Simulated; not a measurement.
**BaCd2Ge2: other elements on the same sites**

What happens to the structure of BaCd2Ge2 under Ba → Sr, Ge → Pb? Each swap replaces an element on all its sites; cell and atoms are relaxed again.

Method: DFT PBEsol, scalar-relativistic, plane waves, PAW.

2 further runs of the same task are left out: 2 set aside as unsound or not needed. Runs told in other sessions of the task aren't counted.

## 1. The starting structure

Symmetry: I4/mmm, No. 139, tetragonal system. Conventional cell: a = 4.649 Å, b = 4.649 Å, c = 11.231 Å, α = 90.00°, β = 90.00°, γ = 90.00°. Ba (site symmetry 4/mmm) has 8 Ge at 3.53 Å and 8 Cd at 3.65 Å in its first shell of neighbours. Around Cd (site symmetry -4m2) lie 4 Ge at 2.79 Å. Ge (site symmetry 4mm) is surrounded by 1 Ge at 2.55 Å and 4 Cd at 2.79 Å.

Structure file:

```xyz
5
Lattice="-2.3247 2.3247 5.6156 2.3247 -2.3247 5.6156 2.3247 2.3247 -5.6156" Properties=species:S:1:pos:R:3 pbc="T T T"
Ba    0.0000    0.0000    0.0000
Cd    0.0000    2.3247    2.8078
Cd    2.3247    0.0000    2.8078
Ge    0.0000    0.0000    4.3428
Ge    0.0000    0.0000    6.8885
```

This cell was relaxed beforehand with the same method: volume 24.28 Å³/atom, gap on the mesh none (metal).

## 2. The substitution Ba → Sr, Ge → Pb

SrCd2Pb2 starts from the relaxed positions of BaCd2Ge2, with all lengths scaled by 1.029, a guess from tabulated radii.

## 3. Quick check of gap, pressure and forces (SrCd2Pb2)

The input, input.yaml:

```yaml
crystal:
  lattice:
    - [-2.3930231543, 2.3930231543, 5.7806486617]
    - [2.3930231543, -2.3930231543, 5.7806486617]
    - [2.3930231543, 2.3930231543, -5.7806486617]
  atoms:
    - { symbol: Sr, position: [0.0, 0.0, 0.0] }
    - { symbol: Cd, position: [0.75, 0.25, 0.5] }
    - { symbol: Cd, position: [0.25, 0.75, 0.5] }
    - { symbol: Pb, position: [0.3866685138, 0.3866685138, 0.0] }
    - { symbol: Pb, position: [0.6133314862, 0.6133314862, 0.0] }
basis:
  ecutwfc: 420
kpoints:
  mp_grid: { grid: [6, 6, 6] }
hamiltonian:
  xc: pbesol
scf:
  occupations: { method: gaussian, width: 0.1 }
output:
  forces: true
  stress: true
  eigenvalues: true
```

Run with:

```console
> dft run input.yaml --threads 1 --pin off --max-ram 2560MiB --backend cpu --events-out ev --progress --plain --runs-dir out
```

Log (excerpt; [...] marks lines left out):

```text
[...]
SCF converged after 8 iterations
Free energy (F): -43370.631259 eV
[...]
E sigma→0 (E₀):  -43370.627872 eV
Entropy (-TS):   -0.006773 eV (-1.355 meV/atom)
Fermi energy:    12.438988 eV
[...]
--- Forces (eV/Å), atoms counted from 1 ---
  atom   1  Sr     0.00000000     0.00000000    -0.00000000
  atom   2  Cd     0.00000000     0.00000000     0.00000000
  atom   3  Cd    -0.00000000    -0.00000000     0.00000000
  atom   4  Pb    -0.00000000     0.00000000    -2.02617012
  atom   5  Pb     0.00000000    -0.00000000     2.02617012
[...]
--- Stress (GPa, compression-positive) ---
        4.021434      -0.000000       0.000000
       -0.000000       4.021434      -0.000000
        0.000000      -0.000000      13.665085
  P = ⅓ Tr σ = 7.2360 GPa (72.360 kbar)
--- Band table (eV; the first three rows and the last of 30) ---
[...]
```

Run time: 7.3 s. Hardware: 1 thread of Intel Xeon Platinum 8488C (Sapphire Rapids), shared host; peak memory 0.55 GiB.

The probe gives pressure 7.2 GPa, largest force 2.03 eV/Å, gap on this mesh none (metal). With stress or forces this large, a rough relaxation on a coarse mesh goes ahead of the careful one.

## 4. Rough relaxation on the coarse mesh (SrCd2Pb2)

input.yaml: that of step 3 with these lines changed.

```diff
@@ -23 +23,6 @@
   eigenvalues: true
+relax:
+  adjacent_minimum: "off"
+  f_tol: 0.05
+  max_steps: 60
+  cell: { stress_tol: 0.5 }
```

Run with:

```console
> dft run input.yaml --threads 1 --pin off --max-ram 2560MiB --backend cpu --events-out ev --progress --plain --runs-dir out
```

Log:

```text
Warning: RAYON_NUM_THREADS=1 ignored (pool sized by the plan → 1); use --threads N
Engine: dft, x86_64-unknown-linux-gnu
Pseudopotentials: kind: paw
Pseudopotential: Sr, paw, valence charge 10, recommended cutoff 420 eV (normal), Sr.paw
Pseudopotential: Cd, paw, valence charge 20, recommended cutoff 420 eV (normal), Cd.paw
Pseudopotential: Pb, paw, valence charge 14, recommended cutoff 420 eV (normal), Pb.paw
Functional definition: PBEsol
  exchange = pbesol_x
  correlation = pbesol_c
Crystal: 5 atoms, lattice volume = 132.413 Å³
Basis set: ecut = 420 eV, 2571 PW (Γ), exchange–correlation on 90×90×90 points (8 copies of the dense FFT grid, shifted against one another)
Bands: 47, of which v1, the nominal top of the filled ones, is band 39 counted from 1 (38 counted from 0)
Symmetry: 16 space group operations
Space group: I4/mmm (ITA 139), of the structure as read, at distance tolerance 5.1e-5 Å
k-points: 30 of 216
Non-local potential: Sr, projectors of the file, l = 0: 3, l = 1: 2, l = 2: 2
Non-local potential: Cd, projectors of the file, l = 0: 3, l = 1: 2, l = 2: 2, l = 3: 1
Non-local potential: Pb, projectors of the file, l = 0: 2, l = 1: 2, l = 2: 2, l = 3: 2
PAW form: soft (Blöchl's): semilocal exchange-correlation on the pseudo side does not see the compensation charge
PAW frozen core: Sr, regenerated for the run's functional, and the local potential with it (the file was generated under x = pbe(κ = 0.804, μ = 0.2195149727645171), c = pbe(β = 0.06672455060314922))
PAW frozen core: Cd, regenerated for the run's functional, and the local potential with it (the file was generated under x = pbe(κ = 0.804, μ = 0.2195149727645171), c = pbe(β = 0.06672455060314922))
PAW frozen core: Pb, regenerated for the run's functional, and the local potential with it (the file was generated under x = pbe(κ = 0.804, μ = 0.2195149727645171), c = pbe(β = 0.06672455060314922))
PAW one-centre angular grid: Sr, 110 points (default); XC on 64 Gauss nodes
PAW one-centre angular grid: Cd, 590 points (default); XC on 64 Gauss nodes
PAW one-centre angular grid: Pb, 590 points (default); XC on 64 Gauss nodes
Initial density: superposition of atomic densities (neutral atoms: chi_scale 0, normalization atom), corrected by the library's trained network
Initial wavefunctions: pseudopotential atomic-orbital guess
Functional: x = pbesol(κ = 0.804, μ = 0.12345679012345678), c = pbesol(β = 0.046)
SCF iter   1: F=—  HF=-43370.633101 eV  |F-HF|=—  |Δ(HF+E_count)|=         —  Δρ=3.35e-3  dr2=1.25e-2  ethr=1.77e-3  ⟨swp⟩=9.9  Hψ=6752  notcnv=0  defer=1
preconditioner: auto → Kerker (q_TF=auto, 2.498 Å⁻¹)  [metal: Δε(μ)=0.026 eV  Ē_g=14.421 eV  σ=0.100 eV  W_gap=0.15  n_scr=32 (ndim 8)  ℏωp=25.0 eV  f_vac=0.000  D(μ)=1.34/eV (n_scr^D=2)]
SCF iter   2: F=—  HF=-43370.632040 eV  |F-HF|=—  |Δ(HF+E_count)|=   1.06e-3  Δρ=1.35e-3  dr2=2.85e-3  ethr=1.61e-5  ⟨swp⟩=2.4  Hψ=2682  notcnv=0  defer=2
SCF iter   3: F=—  HF=-43370.631380 eV  |F-HF|=—  |Δ(HF+E_count)|=   6.60e-4  Δρ=4.69e-4  dr2=5.00e-4  ethr=3.65e-6  ⟨swp⟩=2.3  Hψ=2198  notcnv=0  defer=2
SCF iter   4: F=—  HF=-43370.631304 eV  |F-HF|=—  |Δ(HF+E_count)|=   7.61e-5  Δρ=1.65e-4  dr2=7.94e-5  ethr=6.41e-7  ⟨swp⟩=2.1  Hψ=2240  notcnv=0  defer=2
SCF iter   5: F=—  HF=-43370.631260 eV  |F-HF|=—  |Δ(HF+E_count)|=   4.38e-5  Δρ=4.39e-5  dr2=9.09e-6  ethr=1.02e-7  ⟨swp⟩=2.0  Hψ=1553  notcnv=0  defer=2
SCF iter   6: F=—  HF=-43370.631259 eV  |F-HF|=—  |Δ(HF+E_count)|=   1.21e-6  Δρ=1.86e-5  dr2=1.16e-6  ethr=1.17e-8  ⟨swp⟩=2.0  Hψ=1609  notcnv=0  defer=2
SCF iter   7: F=—  HF=-43370.631259 eV  |F-HF|=—  |Δ(HF+E_count)|=   2.76e-7  Δρ=6.59e-6  dr2=1.16e-7  ethr=1.49e-9  ⟨swp⟩=2.4  Hψ=2233  notcnv=0  defer=2
SCF iter   8: F=-43370.631259 eV  HF=-43370.631259 eV  |F-HF|=2.69e-10  |Δ(HF+E_count)|=   2.55e-8  Δρ=1.79e-6  dr2=4.43e-9  ethr=1.28e-10  ⟨swp⟩=11.3  Hψ=6511  notcnv=0
SCF 1 converged in 8 iterations: F = -43370.631259 eV  dr2 = 4.43e-9
relax step   1: F+E_penalty+E_count = -43370.63125870 eV  Δ(F+E_penalty+E_count) = +0.000e0 eV  max|allowed force component| = 2.026e0 eV/Å  Δτ_max = 0.0000 Å  P = +7.236 GPa  Ω = 132.413 Å³  (8 SCF iters, dr2 threshold 1.00e-7 eV, accepted)
Crystal: 5 atoms, lattice volume = 143.356 Å³
Basis set: ecut = 420 eV, 2801 PW (Γ), exchange–correlation on 90×90×90 points (8 copies of the dense FFT grid, shifted against one another)
Initial density: handed on by an earlier stage of this run
Initial wavefunctions: those handed on with the density
iter 1 solved again at ethr=1.48e-4 eV; its pass at ethr=3.10e-3 eV (dr2=1.16e-1 eV) is discarded
SCF iter   1: F=—  HF=-43371.125130 eV  |F-HF|=—  |Δ(HF+E_count)|=         —  Δρ=7.56e-3  dr2=1.18e-1  ethr=1.48e-4  ⟨swp⟩=2.0  Hψ=7839  notcnv=0
preconditioner: auto → Kerker (q_TF=auto, 2.465 Å⁻¹)  [metal: Δε(μ)=0.007 eV  Ē_g=14.284 eV  σ=0.100 eV  W_gap=0.04  n_scr=32 (ndim 8)  ℏωp=24.0 eV  f_vac=0.000  D(μ)=2.10/eV (n_scr^D=10)]
SCF iter   2: F=—  HF=-43371.102713 eV  |F-HF|=—  |Δ(HF+E_count)|=   2.24e-2  Δρ=4.54e-3  dr2=4.74e-2  ethr=1.48e-4  ⟨swp⟩=1.1  Hψ=1415  notcnv=0
SCF iter   3: F=—  HF=-43371.088165 eV  |F-HF|=—  |Δ(HF+E_count)|=   1.45e-2  Δρ=7.80e-4  dr2=2.70e-3  ethr=6.07e-5  ⟨swp⟩=2.0  Hψ=2272  notcnv=0
SCF iter   4: F=—  HF=-43371.087467 eV  |F-HF|=—  |Δ(HF+E_count)|=   6.98e-4  Δρ=4.04e-4  dr2=4.86e-4  ethr=3.46e-6  ⟨swp⟩=2.0  Hψ=1553  notcnv=0
SCF iter   5: F=—  HF=-43371.087305 eV  |F-HF|=—  |Δ(HF+E_count)|=   1.62e-4  Δρ=2.10e-4  dr2=6.04e-5  ethr=6.23e-7  ⟨swp⟩=2.0  Hψ=2424  notcnv=0
SCF iter   6: F=—  HF=-43371.087288 eV  |F-HF|=—  |Δ(HF+E_count)|=   1.60e-5  Δρ=4.72e-5  dr2=3.83e-6  ethr=7.74e-8  ⟨swp⟩=2.0  Hψ=2521  notcnv=0
SCF iter   7: F=-43371.087288 eV  HF=-43371.087289 eV  |F-HF|=6.63e-8  |Δ(HF+E_count)|=   6.46e-8  Δρ=1.09e-5  dr2=2.89e-7  ethr=6.41e-10  ⟨swp⟩=8.8  Hψ=6625  notcnv=0
SCF 2 converged in 7 iterations: F = -43371.087288 eV  dr2 = 2.89e-7
relax step   2: F+E_penalty+E_count = -43371.08728847 eV  Δ(F+E_penalty+E_count) = -4.560e-1 eV  max|allowed force component| = 8.212e-1 eV/Å  Δτ_max = 0.1317 Å  P = +2.432 GPa  Ω = 143.356 Å³  energy of the carried Pulay correction = -1.577e-3 eV  (7 SCF iters, dr2 threshold 5.00e-7 eV, accepted)
Crystal: 5 atoms, lattice volume = 150.722 Å³
Basis set: ecut = 420 eV, 2937 PW (Γ), exchange–correlation on 90×90×90 points (8 copies of the dense FFT grid, shifted against one another)
iter 1 solved again at ethr=5.74e-5 eV; its pass at ethr=3.10e-3 eV (dr2=4.47e-2 eV) is discarded
SCF iter   1: F=—  HF=-43371.230592 eV  |F-HF|=—  |Δ(HF+E_count)|=         —  Δρ=3.86e-3  dr2=4.98e-2  ethr=5.74e-5  ⟨swp⟩=2.3  Hψ=7527  notcnv=0
preconditioner: auto → Kerker (q_TF=auto, 2.445 Å⁻¹)  [metal: Δε(μ)=0.063 eV  Ē_g=14.060 eV  σ=0.100 eV  W_gap=0.34  n_scr=32 (ndim 8)  ℏωp=23.4 eV  f_vac=0.000  D(μ)=2.13/eV (n_scr^D=10)]
SCF iter   2: F=—  HF=-43371.222514 eV  |F-HF|=—  |Δ(HF+E_count)|=   8.08e-3  Δρ=2.14e-3  dr2=1.84e-2  ethr=5.74e-5  ⟨swp⟩=1.2  Hψ=1418  notcnv=0
SCF iter   3: F=—  HF=-43371.217827 eV  |F-HF|=—  |Δ(HF+E_count)|=   4.69e-3  Δρ=7.87e-4  dr2=2.62e-3  ethr=2.36e-5  ⟨swp⟩=2.0  Hψ=1730  notcnv=0
SCF iter   4: F=—  HF=-43371.217149 eV  |F-HF|=—  |Δ(HF+E_count)|=   6.77e-4  Δρ=3.15e-4  dr2=3.72e-4  ethr=3.36e-6  ⟨swp⟩=2.0  Hψ=2309  notcnv=0
SCF iter   5: F=—  HF=-43371.216979 eV  |F-HF|=—  |Δ(HF+E_count)|=   1.70e-4  Δρ=1.03e-4  dr2=3.17e-5  ethr=4.76e-7  ⟨swp⟩=2.2  Hψ=1708  notcnv=0
SCF iter   6: F=—  HF=-43371.216972 eV  |F-HF|=—  |Δ(HF+E_count)|=   7.79e-6  Δρ=3.30e-5  dr2=1.77e-6  ethr=4.07e-8  ⟨swp⟩=2.0  Hψ=2252  notcnv=0
SCF iter   7: F=-43371.216972 eV  HF=-43371.216972 eV  |F-HF|=1.03e-8  |Δ(HF+E_count)|=   8.25e-8  Δρ=5.78e-6  dr2=6.22e-8  ethr=6.41e-10  ⟨swp⟩=8.3  Hψ=6340  notcnv=0
SCF 3 converged in 7 iterations: F = -43371.216972 eV  dr2 = 6.22e-8
relax step   3: F+E_penalty+E_count = -43371.21697172 eV  Δ(F+E_penalty+E_count) = -1.297e-1 eV  max|allowed force component| = 1.836e-1 eV/Å  Δτ_max = 0.0634 Å  P = -0.128 GPa  Ω = 150.722 Å³  energy of the carried Pulay correction = -2.570e-3 eV  (7 SCF iters, dr2 threshold 5.00e-7 eV, accepted)
[... from here on, the SCF cycles and remarks between the steps are left out ...]
relax step   4: F+E_penalty+E_count = -43371.25771014 eV  Δ(F+E_penalty+E_count) = -4.074e-2 eV  max|allowed force component| = 1.121e-1 eV/Å  Δτ_max = 0.0434 Å  P = -0.448 GPa  Ω = 150.824 Å³  energy of the carried Pulay correction = -2.583e-3 eV  (6 SCF iters, dr2 threshold 5.00e-7 eV, accepted)
relax step   5: F+E_penalty+E_count = -43371.31168652 eV  Δ(F+E_penalty+E_count) = -5.398e-2 eV  max|allowed force component| = 4.426e-1 eV/Å  Δτ_max = 0.0568 Å  P = -0.521 GPa  Ω = 147.951 Å³  energy of the carried Pulay correction = -2.202e-3 eV  (6 SCF iters, dr2 threshold 5.00e-7 eV, accepted)
relax step   6: F+E_penalty+E_count = -43371.33047318 eV  Δ(F+E_penalty+E_count) = -1.879e-2 eV  max|allowed force component| = 2.720e-1 eV/Å  Δτ_max = 0.0038 Å  P = -0.021 GPa  Ω = 144.866 Å³  energy of the carried Pulay correction = -1.785e-3 eV  (6 SCF iters, dr2 threshold 5.00e-7 eV, accepted)
relax step   7: F+E_penalty+E_count = -43371.33943660 eV  Δ(F+E_penalty+E_count) = -8.963e-3 eV  max|allowed force component| = 3.012e-4 eV/Å  Δτ_max = 0.0316 Å  P = +0.204 GPa  Ω = 145.029 Å³  energy of the carried Pulay correction = -1.807e-3 eV  (6 SCF iters, dr2 threshold 5.00e-7 eV, accepted)
relax step   8: F+E_penalty+E_count = -43371.35404540 eV  Δ(F+E_penalty+E_count) = -1.461e-2 eV  max|allowed force component| = 3.640e-3 eV/Å  Δτ_max = 0.0000 Å  P = +0.420 GPa  Ω = 145.029 Å³  stress off target by 9.57e-1 GPa  SCF on the basis re-selected at this cell (its energy is not comparable with the rows above)  (5 SCF iters)
relax step   9: F+E_penalty+E_count = -43371.36048148 eV  Δ(F+E_penalty+E_count) = -6.436e-3 eV  max|allowed force component| = 5.945e-2 eV/Å  Δτ_max = 0.0001 Å  P = -0.115 GPa  Ω = 146.601 Å³  energy of the carried Pulay correction = -2.081e-4 eV  (6 SCF iters, dr2 threshold 5.00e-7 eV, accepted)
relax step  10: F+E_penalty+E_count = -43371.36146319 eV  Δ(F+E_penalty+E_count) = -9.817e-4 eV  max|allowed force component| = 7.049e-3 eV/Å  Δτ_max = 0.0086 Å  P = +0.029 GPa  Ω = 145.875 Å³  energy of the carried Pulay correction = -1.124e-4 eV  (5 SCF iters, dr2 threshold 2.21e-7 eV, accepted)
iter 1 solved again at ethr=7.32e-7 eV; its pass at ethr=3.10e-3 eV (dr2=5.71e-4 eV) is discarded
SCF iter   1: F=—  HF=-43371.361571 eV  |F-HF|=—  |Δ(HF+E_count)|=         —  Δρ=2.82e-5  dr2=2.68e-7  ethr=7.32e-7  ⟨swp⟩=3.2  Hψ=9706  notcnv=0
eigensolver tolerance schedule: the retry pair's looser diagonalisation over-reported the residual by 2127.26 of it (diagonalisation noise at 1.01 of the residual, at the tolerance the schedule requests for it); recorded, not acted on — ethr = c·dr2/N_el stays at c = 1.0e-1
preconditioner: auto → Kerker (q_TF=auto, 2.458 Å⁻¹)  [metal: Δε(μ)=0.088 eV  Ē_g=14.077 eV  σ=0.100 eV  W_gap=0.45  n_scr=32 (ndim 8)  ℏωp=23.8 eV  f_vac=0.001  D(μ)=1.55/eV (n_scr^D=2)]
SCF iter   2: F=—  HF=-43371.361568 eV  |F-HF|=—  |Δ(HF+E_count)|=   2.65e-6  Δρ=1.49e-5  dr2=1.02e-7  ethr=3.44e-10  ⟨swp⟩=3.1  Hψ=3470  notcnv=0
SCF iter   3: F=—  HF=-43371.361568 eV  |F-HF|=—  |Δ(HF+E_count)|=   8.39e-8  Δρ=1.96e-6  dr2=1.31e-8  ethr=1.31e-10  ⟨swp⟩=2.1  Hψ=2100  notcnv=0
SCF iter   4: F=-43371.361568 eV  HF=-43371.361568 eV  |F-HF|=2.35e-9  |Δ(HF+E_count)|=  9.90e-10  Δρ=1.07e-6  dr2=3.91e-9  ethr=6.41e-12  ⟨swp⟩=7.3  Hψ=6029  notcnv=0
SCF 11 converged in 4 iterations: F = -43371.361568 eV  dr2 = 3.91e-9
relax step  11: F+E_penalty+E_count = -43371.36156840 eV  Δ(F+E_penalty+E_count) = -1.052e-4 eV  max|allowed force component| = 7.082e-3 eV/Å  Δτ_max = 0.0000 Å  P = +0.028 GPa  Ω = 145.875 Å³  stress off target by 5.75e-2 GPa  SCF on the basis re-selected at this cell (its energy is not comparable with the rows above)  (4 SCF iters)
basis re-selected at this cell: Δ(F+E_penalty+E_count) = -1.052e-4 eV, ΔP = -0.001 GPa vs the last step (what re-selecting the basis moved, of the pressure what is left beyond the Pulay correction that the steps carried, after the strain that the cell walked since its last selection, with what the two solves' SCF thresholds leave and, on support functions, any second-order correction that the steps lacked; it is no measure of the basis error at this ecutwfc). This SCF's stress stands 5.75e-2 GPa from its target on what of the cell is left free (relax.cell.stress_tol is 5.00e-1 GPa) and its largest allowed force component is 7.08e-3 eV/Å (relax.f_tol is 5.00e-2 eV/Å): within both
SCF converged after 4 iterations
Free energy (F): -43371.361568 eV
Harris-Foulkes:  -43371.361568 eV  (|F-HF|=2.35e-9)
Internal energy: -43371.353801 eV  (E = F + TS)
E sigma→0 (E₀):  -43371.357685 eV
Entropy (-TS):   -0.007767 eV (-1.553 meV/atom)
Fermi energy:    10.590468 eV
--- Per-component energies (eV) ---
  E_band       = -1097.932362
  E_kinetic    = 1837.103486
  E_local      = -11104.585008  (includes V_loc(G=0)·N_el)
  E_nonlocal   = 976.613462
  E_hartree    = 4929.535275
  E_xc         = -960.596510
  E_vxc        = -869.530497  (∫ρ·V_xc dr)
  E_paw        = -31186.034255  (= ΣΔE_a)
  E_vpaw       = -1796.607666  (= ΣTr[D̂ρ^β])
  E_aug_tail   = 0.000118  (compensation charges beyond the density's cutoff)
  E_ewald      = -7864.332869
  E_core_change = 0.942500  (= ΣΔE_core)
  E_smearing   = -0.007767  (= −TS)
  E_closure    = 0.000000  (closes the sum)
  Σ components = -43371.361568   (vs F -43371.361568, Δ=0.00e0)
--- Forces (eV/Å), atoms counted from 1 ---
  atom   1  Sr    -0.00000000     0.00000000     0.00000000
  atom   2  Cd    -0.00000000    -0.00000000     0.00000000
  atom   3  Cd     0.00000000    -0.00000000    -0.00000000
  atom   4  Pb    -0.00000000     0.00000000     0.00708187
  atom   5  Pb     0.00000000     0.00000000    -0.00708187
  max |Σ_I F_I| component: 6.07e-18 eV/Å
--- Stress (GPa, compression-positive) ---
        0.057532      -0.000000      -0.000000
       -0.000000       0.057532       0.000000
       -0.000000       0.000000      -0.032026
  P = ⅓ Tr σ = 0.0277 GPa (0.277 kbar)
--- Band table (eV; the first three rows and the last of 30) ---
  k-point 0: bands = ["-92.1557", "-92.1547", "-53.2441", "-53.2441", "-53.2344", "-53.2341", "-53.2341", "-53.2329", "-25.4626", "-7.5085", "-7.4660", "-7.4660", "-6.3012", "-6.1691", "-6.1691", "-6.0763", "-6.0644", "-6.0536", "-6.0416", "-6.0416", "-6.0286", "-5.9263", "0.3087", "1.0144", "1.3875", "1.5996", "1.6784", "1.6784", "1.9826", "1.9826", "2.0570", "2.1280", "2.3893", "3.0628", "5.5203", "9.6996", "9.6996", "11.1013", "11.1013", "11.3534", "11.4133", "11.7493", "12.7236", "13.9168", "14.1826", "14.2181", "14.5559"]
  k-point 1: bands = ["-92.1555", "-92.1548", "-53.2443", "-53.2414", "-53.2368", "-53.2342", "-53.2339", "-53.2330", "-25.4617", "-7.5029", "-7.4827", "-7.4809", "-6.2977", "-6.1845", "-6.1672", "-6.0672", "-6.0560", "-6.0448", "-6.0437", "-6.0404", "-6.0311", "-5.9250", "0.5080", "1.0870", "1.4629", "1.6828", "1.7593", "1.7675", "1.8265", "1.9866", "2.0023", "2.0677", "2.2399", "3.2630", "5.7190", "8.3048", "9.1480", "9.4075", "9.6971", "12.9001", "13.0982", "13.1183", "13.1368", "13.5550", "13.9881", "14.7291", "14.7404"]
  k-point 2: bands = ["-92.1553", "-92.1551", "-53.2447", "-53.2422", "-53.2360", "-53.2338", "-53.2335", "-53.2334", "-25.4599", "-7.5113", "-7.5096", "-7.4997", "-6.2911", "-6.1871", "-6.1631", "-6.0512", "-6.0498", "-6.0490", "-6.0397", "-6.0369", "-6.0271", "-5.9197", "0.7255", "1.1403", "1.5360", "1.7312", "1.7829", "1.8995", "1.9255", "1.9583", "2.0153", "2.0859", "2.1996", "3.4842", "6.0270", "7.1751", "8.6368", "8.6636", "8.7352", "11.4228", "11.7275", "12.4690", "13.1698", "13.9887", "14.4779", "14.8576", "16.2238"]
  k-point 29: bands = ["-92.1556", "-92.1547", "-53.2441", "-53.2441", "-53.2344", "-53.2341", "-53.2341", "-53.2328", "-25.4626", "-7.5093", "-7.4660", "-7.4660", "-6.3009", "-6.1699", "-6.1699", "-6.0848", "-6.0560", "-6.0480", "-6.0407", "-6.0407", "-6.0343", "-5.9270", "0.5795", "1.1292", "1.3876", "1.6805", "1.6822", "1.6822", "1.8653", "1.9800", "1.9800", "2.0557", "2.1281", "2.3893", "8.2240", "8.8883", "9.4467", "9.4467", "10.7612", "11.5599", "11.7310", "11.7310", "12.7698", "14.1801", "14.4215", "14.4432", "14.4432"]
--- Relaxed structure (9 steps of the walk, 9 accepted, 2 SCFs on fresh bases) ---
  F+E_penalty+E_count = -43371.36156840 eV   max|allowed force component| = 7.082e-3 eV/Å   (the final SCF, on the basis selected at the relaxed cell)
  cell:  # Å, volume = 145.8752 Å³
    - [-2.303685127803736, 2.303685127803736, 6.871875802957626]
    - [2.303685127803736, -2.303685127803736, 6.871875802957626]
    - [2.303685127803736, 2.303685127803736, -6.871875802957626]
  atoms:
    - { symbol: Sr, position: [2.700823419218126e-19, 2.700823419218124e-19, 4.621372272417928e-36] }
    - { symbol: Cd, position: [0.75, 0.25000000000000006, 0.5] }
    - { symbol: Cd, position: [0.25000000000000006, 0.75, 0.5] }
    - { symbol: Pb, position: [0.3877665017539966, 0.3877665017539966, -1.768349267682016e-34] }
    - { symbol: Pb, position: [0.6122334982460037, 0.6122334982460037, -1.747874454397126e-34] }
```

Run time: 87 s. Hardware: 1 thread of Intel Xeon Platinum 8488C (Sapphire Rapids), shared host; peak memory 0.64 GiB.

Step by step:

| step | E - E(step 1) (eV/cell) | largest force component (eV/Å) | pressure (GPa) | volume (Å³) |
| --- | --- | --- | --- | --- |
| 1 | 0.0000 | 2.0262 | 7.24 | 132.41 |
| 2 | -0.4560 | 0.8212 | 2.43 | 143.36 |
| 3 | -0.5857 | 0.1836 | -0.13 | 150.72 |
| 4 | -0.6265 | 0.1121 | -0.45 | 150.82 |
| 5 | -0.6804 | 0.4426 | -0.52 | 147.95 |
| 6 | -0.6992 | 0.2720 | -0.02 | 144.87 |
| 7 | -0.7082 | 0.0003 | 0.20 | 145.03 |
| 8 | -0.7228 | 0.0036 | 0.42 | 145.03 |
| 9 | -0.7292 | 0.0594 | -0.12 | 146.60 |
| 10 | -0.7302 | 0.0070 | 0.03 | 145.88 |
| 11 | -0.7303 | 0.0071 | 0.03 | 145.88 |

Step 1 is the start. Steps 8, 11 each repeat the geometry before them on a plane-wave basis chosen anew, so the energy can jump there without any move.

Lengths and angles in the start's conventional setting:

|  | before | after | change |
| --- | --- | --- | --- |
| a (Å) | 4.786 | 4.607 | -3.7 % |
| b (Å) | 4.786 | 4.607 | -3.7 % |
| c (Å) | 11.561 | 13.744 | +18.9 % |
| volume (Å³/atom) | 26.48 | 29.18 | +10.2 % |
| shortest distance (Å) | 2.621 | 2.982 | +13.8 % |
| space group (0.01 Å) | I4/mmm | I4/mmm | same |

The run keeps the 16 symmetry operations of the start, so it could not have lowered the symmetry.

(Part 1 of 2 ends here.)
